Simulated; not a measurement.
# The Bi-Pd system: small convex hull from a Python script

Aim: a small convex hull, for the Bi-Pd system, run from a script.

The COD entry's cell or inner coordinates are ideal or old and differ from later refinements, so a difference from it is no clean test against experiment.

Computed with the Python package of the program. Level of theory: DFT LDA, plane waves, PAW.

## (1) Starting point

BiPd P6_3/mmc: The structure is hexagonal, space group P6_3/mmc (No. 194). Conventional cell: a = 4.230 Å, b = 4.230 Å, c = 5.690 Å, α = 90.00°, β = 90.00°, γ = 120.00°. Around Bi (site symmetry -6m2) lie 6 Pd at 2.83 Å. Around Pd (site symmetry -3m) lie 6 Bi at 2.83 Å and 2 Pd at 2.85 Å.

BiPd3 Fm-3m: It takes space group Fm-3m (No. 225, cubic). The conventional cell has a = 6.526 Å, b = 6.526 Å, c = 6.526 Å, α = 90.00°, β = 90.00°, γ = 90.00°. Bi (site symmetry m-3m) is surrounded by 8 Pd at 2.83 Å. Pd (site symmetry -43m) has 4 Pd at 2.83 Å and 4 Bi at 2.83 Å as nearest neighbours. Around Pd (site symmetry m-3m) lie 8 Pd at 2.83 Å.

Bi R-3m: The structure is trigonal, space group R-3m (No. 166). Conventional cell: a = 4.535 Å, b = 4.535 Å, c = 11.814 Å, α = 90.00°, β = 90.00°, γ = 120.00°. Around Bi (site symmetry 3m) lie 6 Bi at 3.06 to 3.52 Å.

Pd Fm-3m: Symmetry: Fm-3m, No. 225, cubic system. Conventional cell: a = 3.893 Å, b = 3.893 Å, c = 3.893 Å, α = 90.00°, β = 90.00°, γ = 90.00°. Around Pd (site symmetry m-3m) lie 12 Pd at 2.75 Å.

bipd_bipd_p6_3_mmc.xyz, read by the script:

```xyz
4
Lattice="4.23 0.0 0.0 -2.115 3.66328746 0.0 0.0 0.0 5.69" Properties=species:S:1:pos:R:3 pbc="T T T"
Bi   -0.00000000    2.44219164    1.42250000
Bi    2.11500000    1.22109582    4.26750000
Pd    0.00000000    0.00000000    0.00000000
Pd    0.00000000    0.00000000    2.84500000
```

bipd_bipd3_fm_3m.cif, read by the script:

```cif
data_BiPd3
_cell_length_a 4.614701
_cell_length_b 4.614701
_cell_length_c 4.614701
_cell_angle_alpha 60.00000
_cell_angle_beta 60.00000
_cell_angle_gamma 60.00000
_symmetry_space_group_name_H-M 'P 1'
_symmetry_Int_Tables_number 1
loop_
_symmetry_equiv_pos_as_xyz
'x, y, z'
loop_
_atom_site_label
_atom_site_type_symbol
_atom_site_fract_x
_atom_site_fract_y
_atom_site_fract_z
Bi1 Bi    0.500000    0.500000    0.500000
Pd2 Pd    0.750000    0.750000    0.750000
Pd3 Pd    0.250000    0.250000    0.250000
Pd4 Pd    0.000000    0.000000    0.000000
```

Input file bipd_bi.extxyz:

```xyz
2
Lattice="2.2675 1.30914174 3.938 -2.2675 1.30914174 3.938 0.0 -2.61828347 3.938" Properties=species:S:1:pos:R:3 pbc="T T T"
Bi   -0.00000000    0.00000000    2.76447600
Bi    0.00000000    0.00000000    9.04952400
```

bipd_pd.xyz, read by the script:

```xyz
1
Lattice="0.0 1.9465 1.9465 1.9465 0.0 1.9465 1.9465 1.9465 0.0" Properties=species:S:1:pos:R:3 pbc="T T T"
Pd    0.00000000    0.00000000    0.00000000
```

## (2) Script

Contents of hull_bipd.py:

```python
# -*- coding: utf-8 -*-
"""Convex hull of a few Bi-Pd phases, after relaxing atoms and volume at fixed cell shape."""

from collections import Counter
import csv
import warnings

import dft as az
from ase.io import read
import numpy as np


def compute(name, crystal):
    calc = (
        crystal.calculation()
        .functional(az.Functional.LDA)
        .basis(16 * az.Ha)
        .kpoints(spacing=0.27)
        .occupations("gaussian", width=0.05)
    )
    calc = calc.relax(force_tolerance=0.01, max_steps=60, fix_cell=["shape"])
    return calc.run()


def counts(outcome):
    return Counter(site.symbol for site in outcome.lattice.sites)

def formation_energy(outcome, mu):
    n = counts(outcome)
    return (outcome.report["energy_sigma0_ev"] - sum(k * mu[element] for element, k in n.items())) / sum(n.values())

warnings.simplefilter("ignore", az.DeckWarning)

phases = {}
bipd_p6_3_mmc = az.Crystal.from_extxyz("bipd_bipd_p6_3_mmc.xyz")
phases["BiPd P6_3/mmc"] = bipd_p6_3_mmc
atoms = read("bipd_bipd3_fm_3m.cif")
bipd3_fm_3m = az.Crystal.from_ase(atoms)
phases["BiPd3 Fm-3m"] = bipd3_fm_3m
bi = az.Crystal.from_extxyz("bipd_bi.extxyz")
phases["Bi"] = bi
pd = az.Crystal.from_extxyz("bipd_pd.xyz")
phases["Pd"] = pd

done = {name: compute(name, crystal) for name, crystal in phases.items()}

# energy of one atom in its reference phase
references = {"Bi": "Bi", "Pd": "Pd"}
mu = {element: done[name].report["energy_sigma0_ev"] / len(done[name].lattice.sites) for element, name in references.items()}
points = sorted((counts(o)["Pd"] / len(o.lattice.sites), formation_energy(o, mu), name) for name, o in done.items())

# walk in x and drop points that lie above the chord
hull = []
for x, e, _ in points:
    while len(hull) > 1 and (hull[-1][0] - hull[-2][0]) * (e - hull[-2][1]) - (hull[-1][1] - hull[-2][1]) * (x - hull[-2][0]) <= 0:
        hull.pop()
    hull.append((x, e))
rows = [(name, x, e, e - np.interp(x, *zip(*hull))) for x, e, name in points]
with open("hull.csv", "w", newline="") as handle:
    writer = csv.writer(handle)
    writer.writerow(["phase", "x(Pd)", "E_form (eV/atom)", "above hull (eV/atom)"])
    writer.writerows([round(v, 4) if isinstance(v, float) else v for v in row] for row in rows)
print(open("hull.csv").read())
print("on the hull of these phases:", ", ".join(row[0] for row in rows if row[3] < 1e-6))
```

## (3) What the engine is handed

The package turns the script's settings into the engine's input (first run):

```yaml
crystal:
  lattice:
    - [4.23, 0.0, 0.0]
    - [-2.115, 3.66328746, 0.0]
    - [0.0, 0.0, 5.69]
  atoms:
    - { symbol: Bi, position: [0.3333333333333333, 0.6666666666666666, 0.25] }
    - { symbol: Bi, position: [0.6666666666666666, 0.3333333333333333, 0.75] }
    - { symbol: Pd, position: [0.0, 0.0, 0.0] }
    - { symbol: Pd, position: [0.0, 0.0, 0.5] }
basis:
  ecutwfc: 435.382179935808
kpoints:
  mp_grid:
    kspacing: 0.27
hamiltonian:
  xc: lda
scf:
  occupations:
    method: gaussian
    width: 0.05
relax:
  f_tol: 0.01
  max_steps: 60
  cell:
    fix: [shape]
```

## (4) The run

On the command line:

```console
$ python hull_bipd.py
```

Log:

```text
phase,x(Pd),E_form (eV/atom),above hull (eV/atom)
Bi,0.0,0.0,0.0
BiPd P6_3/mmc,0.5,-0.3319,0.0
BiPd3 Fm-3m,0.75,-0.231,0.0
Pd,1.0,0.0,0.0

on the hull of these phases: Bi, BiPd P6_3/mmc, BiPd3 Fm-3m, Pd
```

Wall time 57 s (1 thread of Arm Neoverse V1, shared host); peak memory 0.49 GiB.

Lines on the test bed's own set-up are left out of the output.

A comment line of the script is reworded here; the code is as run.

## (5) What each run gave

One row for each of the 4 runs:

```csv
run,system,space group at the end,energy (eV/atom),from the elements (meV/atom),final volume (Å³/atom),pressure (GPa),SCF cycles in all,CPU time (s)
1,BiPd (4 atoms),P6_3/mmc,-9465.5525,-331.9,21.55,0.00,30,20
2,BiPd3 (4 atoms),Fm-3m,-8155.1246,-231.0,16.46,-0.01,33,16
3,Bi (2 atoms),R-3m,-12085.8745,0.0,33.58,0.00,30,16
4,Pd (1 atom),Fm-3m,-6844.5666,0.0,14.18,-0.04,26,3.1
```

Energies are extrapolated to zero smearing width, as in the script. Totals carry meaning only in balanced differences at one level of theory.

## (6) How the relaxation of run 3 went

Relaxation path:

| step | energy from step 1 (eV/cell) | largest force component (eV/Å) | pressure (GPa) | volume (Å³) |
| --- | --- | --- | --- | --- |
| 1 | 0.0000 | 0.0453 | -1.59 | 70.14 |
| 2 | -0.0142 | 0.1450 | 0.75 | 66.59 |
| 3 | -0.0172 | 0.0129 | -0.01 | 67.23 |
| 4 | -0.0173 | 0.0012 | 0.00 | 67.17 |
| 5 | -0.0168 | 0.0012 | 0.00 | 67.17 |

Step 1 is the start. Step 5 repeats the geometry before it on a plane-wave basis chosen anew for that cell, so its energy need not be comparable with the rows above.

Lengths and angles in the start's conventional setting:

|  | before | after | change |
| --- | --- | --- | --- |
| a (Å) | 4.535 | 4.470 | -1.4 % |
| b (Å) | 4.535 | 4.470 | -1.4 % |
| c (Å) | 11.814 | 11.645 | -1.4 % |
| volume (Å³/atom) | 35.07 | 33.58 | -4.2 % |
| shortest distance (Å) | 3.064 | 3.050 | -0.4 % |
| space group (0.01 Å) | R-3m | R-3m | same |

Forces and stress were held to the start's 12 operations: a distortion of lower symmetry was not tested.

## (7) How the relaxation of run 4 went

Relaxation path:

```csv
step,E - E(step 1) (eV/cell),largest force component (eV/Å),pressure (GPa),volume (Å³)
1,0.0000,0.0000,-8.09,14.75
2,-0.0039,0.0000,8.22,13.71
3,-0.0152,0.0000,-0.65,14.22
4,-0.0153,0.0000,-0.05,14.18
5,-0.0151,0.0000,-0.04,14.18
```

Step 1 is the start. Step 5 repeats the geometry before it on a plane-wave basis chosen anew for that cell, so its energy need not be comparable with the rows above.

Lengths and angles in the start's conventional setting:

|  | before | after | change |
| --- | --- | --- | --- |
| a (Å) | 3.893 | 3.842 | -1.3 % |
| b (Å) | 3.893 | 3.842 | -1.3 % |
| c (Å) | 3.893 | 3.842 | -1.3 % |
| volume (Å³/atom) | 14.75 | 14.18 | -3.9 % |
| shortest distance (Å) | 2.753 | 2.717 | -1.3 % |
| space group (0.01 Å) | Fm-3m | Fm-3m | same |

The run keeps the 48 symmetry operations of the start, so it could not have lowered the symmetry.

## (8) Outcome

| quantity | value |
| --- | --- |
| on the hull of these phases | Bi, BiPd P6_3/mmc, BiPd3 Fm-3m, Pd |
| runs compared | 4 |
| energy of BiPd (run 1) from the elements | -332 meV/atom |
| energy of BiPd3 (run 2) from the elements | -231 meV/atom |

**Reading.** Among these few phases the hull runs through Bi, BiPd P6_3/mmc, BiPd3 Fm-3m, Pd; other phases, not tried, may lie lower. BiPd lies 332 meV/atom below its elements, the most of the cells tried. In run 3, over 3 moves the cell shrank by 4.2 % in volume, and the space group stayed R-3m. In run 4, the volume shrank by 3.9 % over 3 moves, and the space group stayed Fm-3m. Reading the output:
- Atoms and volume are relaxed with the cell's shape held, which in cells of lower than cubic symmetry can hide stresses and shift volumes.
- Spin-orbit coupling, which matters for elements this heavy, is left out.
- Differences under about 40 meV an atom lie within the error of mesh and functional, so such verdicts may flip; only the cells listed enter the hull.
